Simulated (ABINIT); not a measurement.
# IrRu (P-6m2) in ABINIT: equation of state

Aim: energy against volume of IrRu in PBE, for its equilibrium volume and stiffness.

Everything below comes from runs of ABINIT 10.8.3 (patched build). Logs are shortened: lines on timing, memory, paths and dates and some standing lists are left out, and cuts for length are marked. The log counts tension as positive stress, the text compression.

### 1 The crystal as given

It takes space group P-6m2 (No. 187, hexagonal). Conventional cell: a = 2.725 Å, b = 2.725 Å, c = 4.331 Å, α = 90.00°, β = 90.00°, γ = 120.00°. Ir (site symmetry -6m2) is surrounded by 6 Ru at 2.68 Å and 6 Ir at 2.72 Å. Around Ru (site symmetry -6m2) lie 6 Ir at 2.68 Å and 6 Ru at 2.72 Å.

The cell comes from a database or a generator and needn't be the stable form of this composition.

### 2 Equation of state, PBE

run.abi

```
ndtset 7
getwfk -1
scalecart1 3*0.9795861087
scalecart2 3*0.9864848297
scalecart3 3*0.9932883884
scalecart4 3*1.0000000000
scalecart5 3*1.0066227096
scalecart6 3*1.0131594038
scalecart7 3*1.0196128224

pp_dirpath "./"
pseudos "Ir.GGA_PBE-JTH.xml, Ru.GGA_PBE-JTH.xml"

acell 2.724911084 2.724911084 4.3306976446 Angstrom
rprim
     1.0000000000     0.0000000000     0.0000000000
    -0.5000000000     0.8660254038     0.0000000000
     0.0000000000     0.0000000000     1.0000000000
ntypat 2
znucl 77 44
natom 2
typat 1 2
xred
     0.0000000000     0.0000000000     0.5000000000
     0.6666666667     0.3333333333     0.0000000000

ecut 16.0
pawecutdg 32.0
pawxcdev 0

kptopt 1
ngkpt 11 11 6
nshiftk 1
shiftk 0.0 0.0 0.0

ixc 11

nband 20
occopt 3
tsmear 0.05 eV

nstep 100
tolvrs 1.0e-9

iomode 3
prtwf 1
prtden 0
prteig 0
prtebands 0
enunit 2
```

Potentials or basis: JTH PAW PBE v2.0.

On the command line:

```bash
$ abinit run.abi > log 2>&1
```

run.abo:

```text
.Version 10.8.3 of ABINIT
 DATASET    1 : space group P-6 m 2 (#187); Bravais hP (primitive hexag.)
================================================================================
 Values of the parameters that define the memory need for DATASET  1.
     intxc =       0    ionmov =       0      iscf =      17    lmnmax =      18
     lnmax =       6     mgfft =      30  mpssoang =       3    mqgrid =    3001
     natom =       2  nloc_mem =       2    nspden =       1   nspinor =       1
    nsppol =       1      nsym =      12    n1xccc =       1    ntypat =       2
    occopt =       3   xclevel =       2
       mpw =         557          nfft =       12000          nkpt =          64
 PAW method is used; the additional fine FFT grid is defined by:
   mgfftf=        45    nfftf =     32805
================================================================================
================================================================================
[... 71 lines left out ...]
 DATASET    7 : space group P-6 m 2 (#187); Bravais hP (primitive hexag.)
================================================================================
 Values of the parameters that define the memory need for DATASET  7.
     intxc =       0    ionmov =       0      iscf =      17    lmnmax =      18
     lnmax =       6     mgfft =      32  mpssoang =       3    mqgrid =    3001
     natom =       2  nloc_mem =       2    nspden =       1   nspinor =       1
    nsppol =       1      nsym =      12    n1xccc =       1    ntypat =       2
    occopt =       3   xclevel =       2
       mpw =         621          nfft =       12800          nkpt =          64
 PAW method is used; the additional fine FFT grid is defined by:
   mgfftf=        45    nfftf =     40500
================================================================================
================================================================================

--------------------------------------------------------------------------------
------------- Echo of variables that govern the present computation ------------
--------------------------------------------------------------------------------
 -outvars: echo values of preprocessed input variables --------
            acell      5.1493356662E+00  5.1493356662E+00  8.1838324824E+00 Bohr
              amu      1.92220000E+02  1.01070000E+02
             ecut      1.60000000E+01 Hartree
           enunit           2
           getwfk          -1
                       outvar_i_n : Printing only first  50 k-points.
              ixc          11
           jdtset        1    2    3    4    5    6    7
                       outvar_i_n : Printing only first  50 k-points.
         kptrlatt       11    0    0      0   11    0      0    0    6
          kptrlen1     4.81006117E+01
          kptrlen2     4.84393596E+01
          kptrlen3     4.87734347E+01
          kptrlen4     4.91029949E+01
          kptrlen5     4.94281898E+01
          kptrlen6     4.97491610E+01
          kptrlen7     5.00660432E+01
            natom           2
            nband          20
           ndtset           7
            ngfft1         20      20      30
            ngfft2         20      20      30
            ngfft3         20      20      30
            ngfft4         20      20      30
            ngfft5         20      20      30
            ngfft6         20      20      30
            ngfft7         20      20      32
          ngfftdg1         27      27      45
          ngfftdg2         27      27      45
          ngfftdg3         30      30      45
          ngfftdg4         30      30      45
          ngfftdg5         30      30      45
          ngfftdg6         30      30      45
          ngfftdg7         30      30      45
             nkpt          64
            nstep         100
             nsym          12
           ntypat           2
                       prtocc : prtvol=0, do not print more k-points.
           occopt           3
        pawecutdg      3.20000000E+01 Hartree
         pawxcdev           0
           prtden           0
        prtebands           0
           prteig           0
            rprim1     9.7958610870E-01  0.0000000000E+00  0.0000000000E+00
                      -4.8979305435E-01  8.4834645534E-01  0.0000000000E+00
                       0.0000000000E+00  0.0000000000E+00  9.7958610870E-01
            rprim2     9.8648482970E-01  0.0000000000E+00  0.0000000000E+00
                      -4.9324241485E-01  8.5432092298E-01  0.0000000000E+00
                       0.0000000000E+00  0.0000000000E+00  9.8648482970E-01
            rprim3     9.9328838840E-01  0.0000000000E+00  0.0000000000E+00
                      -4.9664419420E-01  8.6021297765E-01  0.0000000000E+00
                       0.0000000000E+00  0.0000000000E+00  9.9328838840E-01
            rprim4     1.0000000000E+00  0.0000000000E+00  0.0000000000E+00
                      -5.0000000000E-01  8.6602540380E-01  0.0000000000E+00
                       0.0000000000E+00  0.0000000000E+00  1.0000000000E+00
            rprim5     1.0066227096E+00  0.0000000000E+00  0.0000000000E+00
                      -5.0331135480E-01  8.7176083856E-01  0.0000000000E+00
                       0.0000000000E+00  0.0000000000E+00  1.0066227096E+00
            rprim6     1.0131594038E+00  0.0000000000E+00  0.0000000000E+00
                      -5.0657970190E-01  8.7742178179E-01  0.0000000000E+00
                       0.0000000000E+00  0.0000000000E+00  1.0131594038E+00
            rprim7     1.0196128224E+00  0.0000000000E+00  0.0000000000E+00
                      -5.0980641120E-01  8.8301060624E-01  0.0000000000E+00
                       0.0000000000E+00  0.0000000000E+00  1.0196128224E+00
          spgroup         187
           tolvrs      1.00000000E-09
           tsmear      1.83746611E-03 Hartree
            typat      1  2
           useylm           1
                       outvars : Printing only first  50 k-points.
           xangst1     0.0000000000E+00  0.0000000000E+00  2.1211456268E+00
                       1.3346425227E+00  7.7055621975E-01  0.0000000000E+00
           xangst2     0.0000000000E+00  0.0000000000E+00  2.1360837642E+00
                       1.3440417233E+00  7.7598285078E-01  0.0000000000E+00
           xangst3     0.0000000000E+00  0.0000000000E+00  2.1508158420E+00
                       1.3533112696E+00  7.8133462580E-01  0.0000000000E+00
           xangst4     0.0000000000E+00  0.0000000000E+00  2.1653488223E+00
                       1.3624555420E+00  7.8661407395E-01  0.0000000000E+00
           xangst5     0.0000000000E+00  0.0000000000E+00  2.1796892987E+00
                       1.3714786894E+00  7.9182359053E-01  0.0000000000E+00
           xangst6     0.0000000000E+00  0.0000000000E+00  2.1938435218E+00
                       1.3803846446E+00  7.9696544618E-01  0.0000000000E+00
           xangst7     0.0000000000E+00  0.0000000000E+00  2.2078174242E+00
                       1.3891771406E+00  8.0204179608E-01  0.0000000000E+00
            xcart1     0.0000000000E+00  0.0000000000E+00  4.0083843078E+00
                       2.5221088438E+00  1.4561402199E+00  0.0000000000E+00
            xcart2     0.0000000000E+00  0.0000000000E+00  4.0366132964E+00
                       2.5398707589E+00  1.4663950664E+00  0.0000000000E+00
            xcart3     0.0000000000E+00  0.0000000000E+00  4.0644528887E+00
                       2.5573876626E+00  1.4765084555E+00  0.0000000000E+00
            xcart4     0.0000000000E+00  0.0000000000E+00  4.0919162412E+00
                       2.5746678331E+00  1.4864851665E+00  0.0000000000E+00
            xcart5     0.0000000000E+00  0.0000000000E+00  4.1190158142E+00
                       2.5917191105E+00  1.4963297261E+00  0.0000000000E+00
            xcart6     0.0000000000E+00  0.0000000000E+00  4.1457634193E+00
                       2.6085489268E+00  1.5060464251E+00  0.0000000000E+00
            xcart7     0.0000000000E+00  0.0000000000E+00  4.1721702677E+00
                       2.6251643361E+00  1.5156393361E+00  0.0000000000E+00
             xred      0.0000000000E+00  0.0000000000E+00  5.0000000000E-01
                       6.6666666667E-01  3.3333333333E-01  0.0000000000E+00
            znucl       77.00000   44.00000

================================================================================

 chkinp: Checking input parameters for consistency, jdtset=   1.

 chkinp: Checking input parameters for consistency, jdtset=   2.
[... 40 lines left out ...]
 getcut: wavevector=  0.0000  0.0000  0.0000  ngfft=  27  27  45
         ecut(hartree)=     32.000   => boxcut(ratio)=   2.02613

--- Pseudopotential description ------------------------------------------------
- pspini: atom type   1  psp file is ./Ir.GGA_PBE-JTH.xml
 Pseudopotential format is: paw10
 basis_size (lnmax)=  6 (lmn_size= 18), orbitals=   0   0   1   1   2   2
 Spheres core radius: rc_sph= 2.51065676
 Shapefunction is SIN type: shapef(r)=[sin(pi*r/rshp)/(pi*r/rshp)]**2
 Radius for shape functions =  2.20407242
 Compensation charge density is not taken into account in XC energy/potential

- pspini: atom type   2  psp file is ./Ru.GGA_PBE-JTH.xml
 Pseudopotential format is: paw10
 basis_size (lnmax)=  6 (lmn_size= 18), orbitals=   0   0   1   1   2   2
 Spheres core radius: rc_sph= 2.21046734
 Shapefunction is SIN type: shapef(r)=[sin(pi*r/rshp)/(pi*r/rshp)]**2
 Radius for shape functions =  2.00219127
 Compensation charge density is not taken into account in XC energy/potential

   2.08370756E+03                                ecore*ucvol(ha*bohr**3)
--------------------------------------------------------------------------------

[... 1326 lines left out ...]
-Cartesian components of stress tensor (GPa)         [Pressure= -1.3249E+01 GPa]
- sigma(1 1)=  1.26331131E+01  sigma(3 2)=  0.00000000E+00
- sigma(2 2)=  1.26331131E+01  sigma(3 1)=  0.00000000E+00
- sigma(3 3)=  1.44799070E+01  sigma(2 1)=  0.00000000E+00

== END DATASET(S) ==============================================================
================================================================================

 -outvars: echo values of variables after computation  --------
            acell      5.1493356662E+00  5.1493356662E+00  8.1838324824E+00 Bohr
           etotal1    -1.7273732951E+02
           etotal2    -1.7274062902E+02
           etotal3    -1.7274274576E+02
           etotal4    -1.7274386746E+02
           etotal5    -1.7274407093E+02
           etotal6    -1.7274345310E+02
           etotal7    -1.7274211085E+02
            fcart1    -0.0000000000E+00 -0.0000000000E+00 -0.0000000000E+00
                      -0.0000000000E+00 -0.0000000000E+00 -0.0000000000E+00
            fcart2     2.1203009750E-28  1.2241563386E-28 -0.0000000000E+00
                      -2.1203009750E-28 -1.2241563386E-28 -0.0000000000E+00
            fcart3     0.0000000000E+00  0.0000000000E+00 -0.0000000000E+00
                       0.0000000000E+00  0.0000000000E+00 -0.0000000000E+00
            fcart4     2.0916447462E-28  1.2076116572E-28 -0.0000000000E+00
                      -2.0916447462E-28 -1.2076116572E-28 -0.0000000000E+00
            fcart5     0.0000000000E+00  0.0000000000E+00 -0.0000000000E+00
                       0.0000000000E+00  0.0000000000E+00 -0.0000000000E+00
[... 38 lines left out ...]
                       0.0000000000E+00  0.0000000000E+00  0.0000000000E+00
           xangst1     0.0000000000E+00  0.0000000000E+00  2.1211456268E+00
                       1.3346425227E+00  7.7055621975E-01  0.0000000000E+00
           xangst2     0.0000000000E+00  0.0000000000E+00  2.1360837642E+00
                       1.3440417233E+00  7.7598285078E-01  0.0000000000E+00
           xangst3     0.0000000000E+00  0.0000000000E+00  2.1508158420E+00
                       1.3533112696E+00  7.8133462580E-01  0.0000000000E+00
           xangst4     0.0000000000E+00  0.0000000000E+00  2.1653488223E+00
                       1.3624555420E+00  7.8661407395E-01  0.0000000000E+00
           xangst5     0.0000000000E+00  0.0000000000E+00  2.1796892987E+00
                       1.3714786894E+00  7.9182359053E-01  0.0000000000E+00
           xangst6     0.0000000000E+00  0.0000000000E+00  2.1938435218E+00
                       1.3803846446E+00  7.9696544618E-01  0.0000000000E+00
           xangst7     0.0000000000E+00  0.0000000000E+00  2.2078174242E+00
                       1.3891771406E+00  8.0204179608E-01  0.0000000000E+00
             xred      0.0000000000E+00  0.0000000000E+00  5.0000000000E-01
                       6.6666666667E-01  3.3333333333E-01  0.0000000000E+00
 Calculation completed.
```

Wall time 2.3 min (1 thread of Arm Neoverse V2, shared host); peak memory 0.15 GiB.

Results:

- Equilibrium volume: 14.13 Å³/atom
- Bulk modulus at fixed shape and positions: 333 GPa
- Pressure derivative of the bulk modulus: 4.8 (rough: it moves with the points fitted)

Energy against volume, from the lowest point:
| volume (Å³/atom) | energy (meV/atom) |
| --- | --- |
| 13.089 | 91.72 |
| 13.367 | 46.83 |
| 13.645 | 18.03 |
| 13.924 | 2.77 |
| 14.202 | 0.00 |
| 14.481 | 8.41 |
| 14.759 | 26.67 |

Caveat: pressures at fixed basis lie under the slope of the energies; the cell was scaled at fixed shape and fractional positions, which overstates the stiffness of a crystal with free parameters, most of all of layers and chains. Spin-orbit coupling is left out, which matters for the levels of Ir.
